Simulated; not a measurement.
# Mo3Ir: candidate structures, part 2 of 3

Which of 2 starting structures gives the lowest energy for Mo3Ir? Each is relaxed alike.

DFT PBE, scalar-relativistic, plane waves, PAW. Earlier steps stand in the parts before.

## 3. Full relaxation (candidate A)

input.yaml

```yaml
crystal:
  lattice:
    - [5.002782, 0.0, 0.0]
    - [0.0, 5.002782, 0.0]
    - [0.0, 0.0, 5.002782]
  atoms:
    - { symbol: Mo, position: [0.5, 0.25, 0.0] }
    - { symbol: Mo, position: [0.5, 0.75, 0.0] }
    - { symbol: Mo, position: [0.25, 0.0, 0.5] }
    - { symbol: Mo, position: [0.75, 0.0, 0.5] }
    - { symbol: Mo, position: [0.0, 0.5, 0.25] }
    - { symbol: Mo, position: [0.0, 0.5, 0.75] }
    - { symbol: Ir, position: [0.5, 0.5, 0.5] }
    - { symbol: Ir, position: [0.0, 0.0, 0.0] }
basis:
  ecutwfc: 420
kpoints:
  mp_grid: { grid: [8, 8, 8] }
hamiltonian:
  xc: pbe
scf:
  occupations: { method: gaussian, width: 0.1 }
output:
  forces: true
  stress: true
  eigenvalues: true
relax:
  adjacent_minimum: "off"
  f_tol: 0.01
  max_steps: 80
  cell: { stress_tol: 0.05 }
```

The run is started by

```bash
$ dft run input.yaml --threads 1 --pin off --max-ram 2560MiB --backend cpu --events-out ev --progress --plain --runs-dir out
```

The log of the run:

```text
Warning: RAYON_NUM_THREADS=1 ignored (pool sized by the plan → 1); use --threads N
Engine: dft, x86_64-unknown-linux-gnu
Pseudopotentials: kind: paw
Pseudopotential: Mo, paw, valence charge 14, recommended cutoff 420 eV (normal), Mo.paw
Pseudopotential: Ir, paw, valence charge 17, recommended cutoff 420 eV (normal), Ir.paw
Functional definition: PBE
  parameter kappa = 0.804
  parameter beta = 0.06672455060314922
  exchange = pbe_x(kappa = kappa, mu = beta*pi^2/3)
  correlation = pbe_c(beta = beta)
Crystal: 8 atoms, lattice volume = 125.209 Å³
Basis set: ecut = 420 eV, 2469 PW (Γ), exchange–correlation on 72×72×72 points (8 copies of the dense FFT grid, shifted against one another)
Bands: 71, of which v1, the nominal top of the filled ones, is band 59 counted from 1 (58 counted from 0)
Symmetry: 48 space group operations
Space group: Pm-3n (ITA 223), of the structure as read, at distance tolerance 5.0e-5 Å
k-points: 35 of 512
Non-local potential: Mo, projectors of the file, l = 0: 3, l = 1: 2, l = 2: 2, l = 3: 1
Non-local potential: Ir, projectors of the file, l = 0: 3, l = 1: 2, l = 2: 2, l = 3: 1
PAW form: soft (Blöchl's): semilocal exchange-correlation on the pseudo side does not see the compensation charge
PAW one-centre angular grid: Mo, 590 points (default); XC on 64 Gauss nodes
PAW one-centre angular grid: Ir, 590 points (default); XC on 64 Gauss nodes
Initial density: superposition of atomic densities (neutral atoms: chi_scale 0, normalization atom), corrected by the library's trained network
Initial wavefunctions: pseudopotential atomic-orbital guess
Functional: x = pbe(κ = 0.804, μ = 0.2195149727645171), c = pbe(β = 0.06672455060314922)
SCF iter   1: F=—  HF=-53607.549831 eV  |F-HF|=—  |Δ(HF+E_count)|=         —  Δρ=5.88e-3  dr2=8.84e-2  ethr=1.77e-3  ⟨swp⟩=4.9  Hψ=7825  notcnv=0
preconditioner: auto → Kerker (q_TF=auto, 2.701 Å⁻¹)  [metal: Δε(μ)=0.006 eV  Ē_g=4.636 eV  σ=0.100 eV  W_gap=0.03  n_scr=32 (ndim 8)  ℏωp=24.4 eV  f_vac=0.000  D(μ)=10.16/eV (n_scr^D=122)]
SCF iter   2: F=—  HF=-53607.545951 eV  |F-HF|=—  |Δ(HF+E_count)|=   3.88e-3  Δρ=2.91e-3  dr2=2.24e-2  ethr=7.49e-5  ⟨swp⟩=1.3  Hψ=2890  notcnv=0
SCF iter   3: F=—  HF=-53607.544211 eV  |F-HF|=—  |Δ(HF+E_count)|=   1.74e-3  Δρ=4.65e-4  dr2=3.10e-4  ethr=1.90e-5  ⟨swp⟩=2.0  Hψ=3095  notcnv=0
SCF iter   4: F=—  HF=-53607.544138 eV  |F-HF|=—  |Δ(HF+E_count)|=   7.38e-5  Δρ=7.28e-5  dr2=7.45e-6  ethr=2.62e-7  ⟨swp⟩=2.0  Hψ=3278  notcnv=0
SCF iter   5: F=—  HF=-53607.544103 eV  |F-HF|=—  |Δ(HF+E_count)|=   3.43e-5  Δρ=1.76e-5  dr2=3.24e-7  ethr=6.31e-9  ⟨swp⟩=2.0  Hψ=3214  notcnv=0
SCF iter   6: F=-53607.544103 eV  HF=-53607.544103 eV  |F-HF|=3.46e-9  |Δ(HF+E_count)|=   3.50e-8  Δρ=2.68e-6  dr2=7.84e-9  ethr=8.47e-11  ⟨swp⟩=7.7  Hψ=8916  notcnv=0
SCF 1 converged in 6 iterations: F = -53607.544103 eV  dr2 = 7.84e-9
relax step   1: F+E_penalty+E_count = -53607.54410324 eV  Δ(F+E_penalty+E_count) = +0.000e0 eV  max|allowed force component| = 1.272e-17 eV/Å  Δτ_max = 0.0000 Å  P = -2.150 GPa  Ω = 125.209 Å³  (6 SCF iters, dr2 threshold 1.00e-7 eV, accepted)
Crystal: 8 atoms, lattice volume = 122.053 Å³
Basis set: ecut = 420 eV, 2373 PW (Γ), exchange–correlation on 72×72×72 points (8 copies of the dense FFT grid, shifted against one another)
Initial density: handed on by an earlier stage of this run
Initial wavefunctions: those handed on with the density
iter 1 solved again at ethr=1.53e-6 eV; its pass at ethr=3.10e-3 eV (dr2=1.80e-3 eV) is discarded
SCF iter   1: F=—  HF=-53607.517272 eV  |F-HF|=—  |Δ(HF+E_count)|=         —  Δρ=1.52e-3  dr2=1.51e-3  ethr=1.53e-6  ⟨swp⟩=2.9  Hψ=12646  notcnv=0
preconditioner: auto → Kerker (q_TF=auto, 2.713 Å⁻¹)  [metal: Δε(μ)=0.026 eV  Ē_g=4.802 eV  σ=0.100 eV  W_gap=0.14  n_scr=32 (ndim 8)  ℏωp=24.7 eV  f_vac=0.000  D(μ)=9.52/eV (n_scr^D=92)]
SCF iter   2: F=—  HF=-53607.517429 eV  |F-HF|=—  |Δ(HF+E_count)|=   1.57e-4  Δρ=8.74e-4  dr2=4.14e-4  ethr=1.28e-6  ⟨swp⟩=1.0  Hψ=2485  notcnv=0
SCF iter   3: F=—  HF=-53607.517487 eV  |F-HF|=—  |Δ(HF+E_count)|=   5.80e-5  Δρ=1.37e-4  dr2=1.48e-5  ethr=3.51e-7  ⟨swp⟩=1.1  Hψ=2587  notcnv=0
iter 4 did not close the SCF: its close was put off for the readings that it lacked (scf_convergence_deferred on its scf_iter line)
SCF iter   4: F=-53607.517487 eV  HF=-53607.517487 eV  |F-HF|=2.43e-7  |Δ(HF+E_count)|=   8.56e-8  Δρ=1.70e-5  dr2=3.95e-7  ethr=1.26e-8  ⟨swp⟩=2.3  Hψ=3759  notcnv=0
iter 5 did not close the SCF: its close was put off for the readings that it lacked (scf_convergence_deferred on its scf_iter line)
SCF iter   5: F=-53607.517487 eV  HF=-53607.517487 eV  |F-HF|=8.52e-9  |Δ(HF+E_count)|=   4.16e-8  Δρ=3.20e-6  dr2=1.35e-8  ethr=3.35e-10  ⟨swp⟩=2.4  Hψ=4216  notcnv=0
SCF iter   6: F=-53607.517487 eV  HF=-53607.517487 eV  |F-HF|=5.53e-10  |Δ(HF+E_count)|=   2.72e-9  Δρ=6.40e-7  dr2=7.40e-10  ethr=1.15e-11  ⟨swp⟩=1.1  Hψ=6939  notcnv=0
SCF 2 converged in 6 iterations: F = -53607.517487 eV  dr2 = 7.40e-10
relax step   2: F+E_penalty+E_count = -53607.51748680 eV  Δ(F+E_penalty+E_count) = +2.662e-2 eV  max|allowed force component| = 4.763e-17 eV/Å  Δτ_max = 0.0000 Å  P = +5.131 GPa  Ω = 122.053 Å³  energy of the carried Pulay correction = +1.080e-3 eV  (6 SCF iters, dr2 threshold 8.00e-7 eV, rejected (line search))
Crystal: 8 atoms, lattice volume = 124.260 Å³
iter 1 solved again at ethr=5.41e-7 eV; its pass at ethr=3.10e-3 eV (dr2=6.39e-4 eV) is discarded
SCF iter   1: F=—  HF=-53607.550934 eV  |F-HF|=—  |Δ(HF+E_count)|=         —  Δρ=1.07e-3  dr2=7.82e-4  ethr=5.41e-7  ⟨swp⟩=3.2  Hψ=12149  notcnv=0
preconditioner: auto → Kerker (q_TF=auto, 2.705 Å⁻¹)  [metal: Δε(μ)=0.014 eV  Ē_g=4.698 eV  σ=0.100 eV  W_gap=0.08  n_scr=32 (ndim 8)  ℏωp=24.5 eV  f_vac=0.000  D(μ)=9.81/eV (n_scr^D=122)]
SCF iter   2: F=—  HF=-53607.551016 eV  |F-HF|=—  |Δ(HF+E_count)|=   8.20e-5  Δρ=6.15e-4  dr2=2.13e-4  ethr=5.41e-7  ⟨swp⟩=1.0  Hψ=2487  notcnv=0
SCF iter   3: F=—  HF=-53607.551064 eV  |F-HF|=—  |Δ(HF+E_count)|=   4.78e-5  Δρ=9.63e-5  dr2=7.91e-6  ethr=1.80e-7  ⟨swp⟩=1.8  Hψ=3123  notcnv=0
SCF iter   4: F=—  HF=-53607.551031 eV  |F-HF|=—  |Δ(HF+E_count)|=   3.28e-5  Δρ=1.02e-5  dr2=1.50e-7  ethr=6.70e-9  ⟨swp⟩=2.7  Hψ=3866  notcnv=0
SCF iter   5: F=—  HF=-53607.551031 eV  |F-HF|=—  |Δ(HF+E_count)|=   6.23e-9  Δρ=1.32e-6  dr2=1.83e-9  ethr=1.27e-10  ⟨swp⟩=2.0  Hψ=3390  notcnv=0
SCF iter   6: F=—  HF=-53607.551031 eV  |F-HF|=—  |Δ(HF+E_count)|=  1.96e-10  Δρ=2.86e-7  dr2=1.45e-10  ethr=1.00e-12  ⟨swp⟩=4.3  Hψ=8496  notcnv=0
SCF iter   7: F=-53607.551031 eV  HF=-53607.551031 eV  |F-HF|=2.91e-11  |Δ(HF+E_count)|=  7.28e-12  Δρ=4.82e-8  dr2=3.59e-12  ethr=1.00e-12  ⟨swp⟩=3.7  Hψ=6833  notcnv=0
SCF 3 converged in 7 iterations: F = -53607.551031 eV  dr2 = 3.59e-12
relax step   3: F+E_penalty+E_count = -53607.55103116 eV  Δ(F+E_penalty+E_count) = -6.928e-3 eV  max|allowed force component| = 2.804e-17 eV/Å  Δτ_max = 0.0000 Å  P = -0.067 GPa  Ω = 124.260 Å³  energy of the carried Pulay correction = +3.217e-4 eV  (7 SCF iters, accepted)
Crystal: 8 atoms, lattice volume = 124.230 Å³
iter 1 solved again at ethr=1.27e-10 eV; its pass at ethr=3.10e-3 eV (dr2=1.50e-7 eV) is discarded
SCF iter   1: F=—  HF=-53607.551082 eV  |F-HF|=—  |Δ(HF+E_count)|=         —  Δρ=1.46e-5  dr2=1.47e-7  ethr=1.27e-10  ⟨swp⟩=3.2  Hψ=11897  notcnv=0
preconditioner: auto → Kerker (q_TF=auto, 2.705 Å⁻¹)  [metal: Δε(μ)=0.014 eV  Ē_g=4.700 eV  σ=0.100 eV  W_gap=0.08  n_scr=32 (ndim 8)  ℏωp=24.5 eV  f_vac=0.000  D(μ)=9.80/eV (n_scr^D=122)]
SCF iter   2: F=—  HF=-53607.551048 eV  |F-HF|=—  |Δ(HF+E_count)|=   3.39e-5  Δρ=8.36e-6  dr2=4.01e-8  ethr=1.25e-10  ⟨swp⟩=1.2  Hψ=2494  notcnv=0
iter 3 did not close the SCF: its close was put off for the readings that it lacked (scf_convergence_deferred on its scf_iter line)
SCF iter   3: F=-53607.551048 eV  HF=-53607.551048 eV  |F-HF|=2.40e-10  |Δ(HF+E_count)|=   8.56e-9  Δρ=1.35e-6  dr2=1.51e-9  ethr=3.40e-11  ⟨swp⟩=2.3  Hψ=3332  notcnv=0
iter 4 did not close the SCF: its close was put off for the readings that it lacked (scf_convergence_deferred on its scf_iter line)
SCF iter   4: F=-53607.551048 eV  HF=-53607.551048 eV  |F-HF|=3.64e-11  |Δ(HF+E_count)|=  1.60e-10  Δρ=1.37e-7  dr2=2.35e-11  ethr=1.28e-12  ⟨swp⟩=2.8  Hψ=3966  notcnv=0
iter 5 did not close the SCF: its close was put off for the readings that it lacked (scf_convergence_deferred on its scf_iter line)
SCF iter   5: F=-53607.551048 eV  HF=-53607.551048 eV  |F-HF|=7.28e-12  |Δ(HF+E_count)|=  2.91e-11  Δρ=1.80e-8  dr2=3.09e-13  ethr=1.00e-12  ⟨swp⟩=1.0  Hψ=2485  notcnv=0
iter 6 did not close the SCF: its close was put off for the readings that it lacked (scf_convergence_deferred on its scf_iter line)
SCF iter   6: F=-53607.551048 eV  HF=-53607.551048 eV  |F-HF|=1.46e-11  |Δ(HF+E_count)|=  2.18e-11  Δρ=5.53e-9  dr2=4.83e-14  ethr=1.00e-12  ⟨swp⟩=1.0  Hψ=2485  notcnv=0
SCF iter   7: F=-53607.551048 eV  HF=-53607.551048 eV  |F-HF|=0.00e0  |Δ(HF+E_count)|=  7.28e-12  Δρ=1.22e-9  dr2=2.11e-15  ethr=1.00e-12  ⟨swp⟩=1.0  Hψ=5110  notcnv=0
SCF 4 converged in 7 iterations: F = -53607.551048 eV  dr2 = 2.11e-15
relax step   4: F+E_penalty+E_count = -53607.55104762 eV  Δ(F+E_penalty+E_count) = -1.646e-5 eV  max|allowed force component| = 1.814e-17 eV/Å  Δτ_max = 0.0000 Å  P = +0.001 GPa  Ω = 124.230 Å³  energy of the carried Pulay correction = +3.320e-4 eV  (7 SCF iters, dr2 threshold 1.11e-8 eV, accepted)
Initial wavefunctions: pseudopotential atomic-orbital guess (no wavefunctions were taken with the density)
iter 1 solved again at ethr=6.75e-8 eV; its pass at ethr=3.10e-3 eV (dr2=7.96e-5 eV) is discarded
SCF iter   1: F=—  HF=-53607.550744 eV  |F-HF|=—  |Δ(HF+E_count)|=         —  Δρ=2.04e-5  dr2=7.66e-8  ethr=6.75e-8  ⟨swp⟩=3.0  Hψ=13725  notcnv=0
SCF iter   2: F=—  HF=-53607.550711 eV  |F-HF|=—  |Δ(HF+E_count)|=   3.30e-5  Δρ=1.07e-5  dr2=2.11e-8  ethr=6.49e-11  ⟨swp⟩=2.0  Hψ=4558  notcnv=0
SCF iter   3: F=—  HF=-53607.550711 eV  |F-HF|=—  |Δ(HF+E_count)|=   6.06e-9  Δρ=7.87e-7  dr2=3.08e-10  ethr=1.79e-11  ⟨swp⟩=2.9  Hψ=4504  notcnv=0
iter 4 did not close the SCF: its close was put off for the readings that it lacked (scf_convergence_deferred on its scf_iter line)
SCF iter   4: F=-53607.550711 eV  HF=-53607.550711 eV  |F-HF|=0.00e0  |Δ(HF+E_count)|=  5.09e-11  Δρ=3.54e-7  dr2=4.81e-11  ethr=1.00e-12  ⟨swp⟩=1.0  Hψ=2485  notcnv=0
iter 5 did not close the SCF: its close was put off for the readings that it lacked (scf_convergence_deferred on its scf_iter line)
SCF iter   5: F=-53607.550711 eV  HF=-53607.550711 eV  |F-HF|=2.91e-11  |Δ(HF+E_count)|=  2.91e-11  Δρ=4.79e-8  dr2=1.40e-12  ethr=1.00e-12  ⟨swp⟩=1.0  Hψ=2485  notcnv=0
iter 6 did not close the SCF: its close was put off for the readings that it lacked (scf_convergence_deferred on its scf_iter line)
SCF iter   6: F=-53607.550711 eV  HF=-53607.550711 eV  |F-HF|=0.00e0  |Δ(HF+E_count)|=  7.28e-12  Δρ=4.96e-9  dr2=1.44e-14  ethr=1.00e-12  ⟨swp⟩=1.0  Hψ=2485  notcnv=0
iter 7 did not close the SCF: its close was put off for the readings that it lacked (scf_convergence_deferred on its scf_iter line)
SCF iter   7: F=-53607.550711 eV  HF=-53607.550711 eV  |F-HF|=1.46e-11  |Δ(HF+E_count)|=    0.00e0  Δρ=7.36e-10  dr2=2.91e-16  ethr=1.00e-12  ⟨swp⟩=1.0  Hψ=2485  notcnv=0
SCF iter   8: F=-53607.550711 eV  HF=-53607.550711 eV  |F-HF|=7.28e-12  |Δ(HF+E_count)|=  7.28e-12  Δρ=1.90e-10  dr2=2.16e-17  ethr=1.00e-12  ⟨swp⟩=1.0  Hψ=5110  notcnv=0
SCF 5 converged in 8 iterations: F = -53607.550711 eV  dr2 = 2.16e-17
relax step   5: F+E_penalty+E_count = -53607.55071091 eV  Δ(F+E_penalty+E_count) = +3.367e-4 eV  max|allowed force component| = 1.287e-17 eV/Å  Δτ_max = 0.0000 Å  P = +0.003 GPa  Ω = 124.230 Å³  stress off target by 3.36e-3 GPa  SCF on the basis re-selected at this cell (its energy is not comparable with the rows above)  (8 SCF iters)
basis re-selected at this cell: Δ(F+E_penalty+E_count) = +3.367e-4 eV, ΔP = +0.002 GPa vs the last step (what re-selecting the basis moved, of the pressure what is left beyond the Pulay correction that the steps carried, after the strain that the cell walked since its last selection, with what the two solves' SCF thresholds leave and, on support functions, any second-order correction that the steps lacked; it is no measure of the basis error at this ecutwfc). This SCF's stress stands 3.36e-3 GPa from its target on what of the cell is left free (relax.cell.stress_tol is 5.00e-2 GPa) and its largest allowed force component is 1.29e-17 eV/Å (relax.f_tol is 1.00e-2 eV/Å): within both
SCF converged after 8 iterations
Free energy (F): -53607.550711 eV
Harris-Foulkes:  -53607.550711 eV  (|F-HF|=7.28e-12)
Internal energy: -53607.501700 eV  (E = F + TS)
E sigma→0 (E₀):  -53607.526206 eV
Entropy (-TS):   -0.049011 eV (-6.126 meV/atom)
Fermi energy:    21.630012 eV
--- Per-component energies (eV) ---
  E_band       = -579.657157
  E_kinetic    = 3886.540890
  E_local      = -7179.632573  (includes V_loc(G=0)·N_el)
  E_nonlocal   = 1000.682047
  E_hartree    = 2506.635614
  E_xc         = -1636.718394
  E_vxc        = -1974.082292  (∫ρ·V_xc dr)
  E_paw        = -37653.621062  (= ΣΔE_a)
  E_vpaw       = -1326.436811  (= ΣTr[D̂ρ^β])
  E_aug_tail   = 0.000353  (compensation charges beyond the density's cutoff)
  E_ewald      = -14531.388575
  E_smearing   = -0.049011  (= −TS)
  E_closure    = 0.000000  (closes the sum)
  Σ components = -53607.550711   (vs F -53607.550711, Δ=0.00e0)
--- Forces (eV/Å), atoms counted from 1 ---
  atom   1  Mo     0.00000000     0.00000000    -0.00000000
  atom   2  Mo    -0.00000000     0.00000000     0.00000000
  atom   3  Mo    -0.00000000     0.00000000     0.00000000
  atom   4  Mo    -0.00000000    -0.00000000    -0.00000000
  atom   5  Mo     0.00000000     0.00000000     0.00000000
  atom   6  Mo    -0.00000000    -0.00000000     0.00000000
  atom   7  Ir     0.00000000     0.00000000     0.00000000
  atom   8  Ir    -0.00000000    -0.00000000    -0.00000000
  max |Σ_I F_I| component: 1.97e-17 eV/Å
--- Stress (GPa, compression-positive) ---
        0.003359      -0.000000       0.000000
       -0.000000       0.003359      -0.000000
        0.000000      -0.000000       0.003359
  P = ⅓ Tr σ = 0.0034 GPa (0.034 kbar)
--- Band table (eV; the first three rows and the last of 35) ---
  k-point 0: bands = ["-70.8233", "-70.8233", "-39.6366", "-39.5492", "-39.5492", "-39.2837", "-39.2837", "-39.2837", "-27.6919", "-27.6919", "-27.6919", "-27.6902", "-27.6902", "-27.6902", "-14.6119", "-14.6119", "-14.4410", "-13.8308", "-13.8308", "-13.8308", "-13.4445", "-13.4445", "-13.4445", "-13.4150", "-13.4150", "-13.4150", "-13.3188", "-13.3188", "-13.3188", "-12.5860", "-12.5860", "-12.5860", "13.5445", "16.2208", "16.2208", "16.2826", "17.3029", "17.3029", "17.3029", "17.3826", "17.3826", "17.3826", "17.8552", "18.1728", "18.1728", "18.5461", "18.5461", "18.5461", "18.8672", "18.8672", "18.8672", "18.8817", "19.3201", "19.3201", "20.1868", "20.1868", "20.1868", "21.7113", "21.7113", "21.8260", "21.8260", "21.8260", "22.7338", "22.7338", "22.7338", "23.7973", "23.7973", "24.5733", "24.5733", "24.5733", "24.9706"]
  k-point 1: bands = ["-70.8233", "-70.8233", "-39.6310", "-39.5518", "-39.5417", "-39.2949", "-39.2836", "-39.2836", "-27.6919", "-27.6919", "-27.6913", "-27.6904", "-27.6904", "-27.6899", "-14.6087", "-14.5756", "-14.4154", "-13.8292", "-13.8292", "-13.8136", "-13.4667", "-13.4667", "-13.4398", "-13.4315", "-13.3884", "-13.3884", "-13.3241", "-13.3241", "-13.3236", "-12.6679", "-12.5863", "-12.5863", "13.6772", "16.0491", "16.2382", "16.3485", "17.1510", "17.1510", "17.3973", "17.4999", "17.5382", "17.5382", "17.6906", "18.0037", "18.3254", "18.4428", "18.6187", "18.6187", "18.7092", "18.7092", "18.7624", "19.2930", "19.3894", "19.4207", "20.0048", "20.3359", "20.3359", "21.4204", "21.7530", "21.8007", "21.8007", "21.8094", "22.8056", "22.8056", "23.1260", "23.6639", "23.6682", "24.5558", "24.5558", "24.6821", "24.8379"]
  k-point 2: bands = ["-70.8233", "-70.8233", "-39.6173", "-39.5592", "-39.5181", "-39.3267", "-39.2836", "-39.2836", "-27.6919", "-27.6919", "-27.6907", "-27.6907", "-27.6901", "-27.6889", "-14.5995", "-14.5453", "-14.2654", "-13.8256", "-13.8256", "-13.7663", "-13.4886", "-13.4886", "-13.4778", "-13.4263", "-13.3573", "-13.3573", "-13.3374", "-13.3352", "-13.3352", "-12.8975", "-12.5868", "-12.5868", "14.0541", "15.7763", "16.1886", "16.6322", "16.9856", "16.9856", "17.1394", "17.4430", "17.5717", "17.6726", "17.6726", "18.0997", "18.2028", "18.5301", "18.5301", "18.7882", "18.7882", "18.8019", "18.8430", "19.2747", "19.6332", "19.7949", "19.9686", "20.5368", "20.5368", "21.0083", "21.6505", "21.6505", "21.7383", "21.8443", "23.0017", "23.0017", "23.3797", "23.4076", "23.6847", "24.5330", "24.5330", "24.7091", "24.7091"]
  k-point 34: bands = ["-70.8233", "-70.8233", "-39.4336", "-39.4336", "-39.4336", "-39.4336", "-39.4336", "-39.4336", "-27.6888", "-27.6888", "-27.6888", "-27.6888", "-27.6888", "-27.6888", "-13.7622", "-13.7622", "-13.6898", "-13.6898", "-13.6898", "-13.6898", "-13.6898", "-13.6898", "-13.4254", "-13.4254", "-13.4254", "-13.4254", "-13.4254", "-13.4254", "-13.3865", "-13.3865", "-13.3865", "-13.3865", "16.6404", "16.6404", "16.6404", "16.6404", "16.6404", "16.6404", "16.6760", "16.6760", "17.3022", "17.3022", "17.3022", "17.3022", "19.0288", "19.0288", "19.0288", "19.0288", "19.0288", "19.0288", "20.1794", "20.1794", "20.1794", "20.1794", "20.1794", "20.1794", "21.9576", "21.9576", "21.9576", "21.9576", "21.9576", "21.9576", "23.2834", "23.2834", "23.2834", "23.2834", "23.4746", "23.4746", "23.4746", "23.4746", "23.4746"]
--- Relaxed structure (4 steps of the walk, 3 accepted, 1 SCFs on fresh bases) ---
  F+E_penalty+E_count = -53607.55071091 eV   max|allowed force component| = 1.287e-17 eV/Å   (the final SCF, on the basis selected at the relaxed cell)
  cell:  # Å, volume = 124.2298 Å³
    - [4.989710081705143, -1.0432120532097527e-34, 6.419766481290786e-35]
    - [-1.3642003772742917e-34, 4.989710081705143, -1.6049416203226965e-35]
    - [6.419766481290786e-35, -1.6049416203226965e-35, 4.989710081705143]
  atoms:
    - { symbol: Mo, position: [0.49999999999999994, 0.24999999999999997, -1.441137887887859e-37] }
    - { symbol: Mo, position: [0.49999999999999994, 0.7499999999999999, -1.441137887887859e-37] }
    - { symbol: Mo, position: [0.24999999999999997, 3.87893227704597e-36, 0.49999999999999994] }
    - { symbol: Mo, position: [0.7499999999999999, -8.752954601136245e-36, 0.49999999999999994] }
    - { symbol: Mo, position: [-6.44752559407217e-36, 0.49999999999999994, 0.24999999999999997] }
    - { symbol: Mo, position: [-3.1329084519302647e-38, 0.49999999999999994, 0.7499999999999999] }
    - { symbol: Ir, position: [0.49999999999999994, 0.49999999999999994, 0.49999999999999994] }
    - { symbol: Ir, position: [-3.132908451930118e-38, -7.82835499426037e-37, -2.4436685925054874e-37] }
```

Run time: 95 s. Hardware: 1 thread of Intel Xeon Platinum 8488C (Sapphire Rapids), shared host; peak memory 0.59 GiB.

Relaxation path:

```csv
step,energy from step 1 (eV/cell),largest force component (eV/Å),pressure (GPa),volume (Å³)
1,0.0000,0.0000,-2.15,125.21
2,0.0266,0.0000,5.13,122.05
3,-0.0069,0.0000,-0.07,124.26
4,-0.0069,0.0000,0.00,124.23
5,-0.0066,0.0000,0.00,124.23
```

Step 1 is the start. Step 5 repeats the geometry before it on a plane-wave basis chosen anew for that cell, so its energy need not be comparable with the rows above. Step 2 was tried and not accepted.

|  | before | after | change |
| --- | --- | --- | --- |
| a (Å) | 5.003 | 4.990 | -0.3 % |
| b (Å) | 5.003 | 4.990 | -0.3 % |
| c (Å) | 5.003 | 4.990 | -0.3 % |
| volume (Å³/atom) | 15.65 | 15.53 | -0.8 % |
| shortest distance (Å) | 2.501 | 2.495 | -0.3 % |
| space group (0.01 Å) | Pm-3n | Pm-3n | same |

The run keeps the 48 symmetry operations of the start, so it could not have lowered the symmetry.

[end of part 2 of 3]
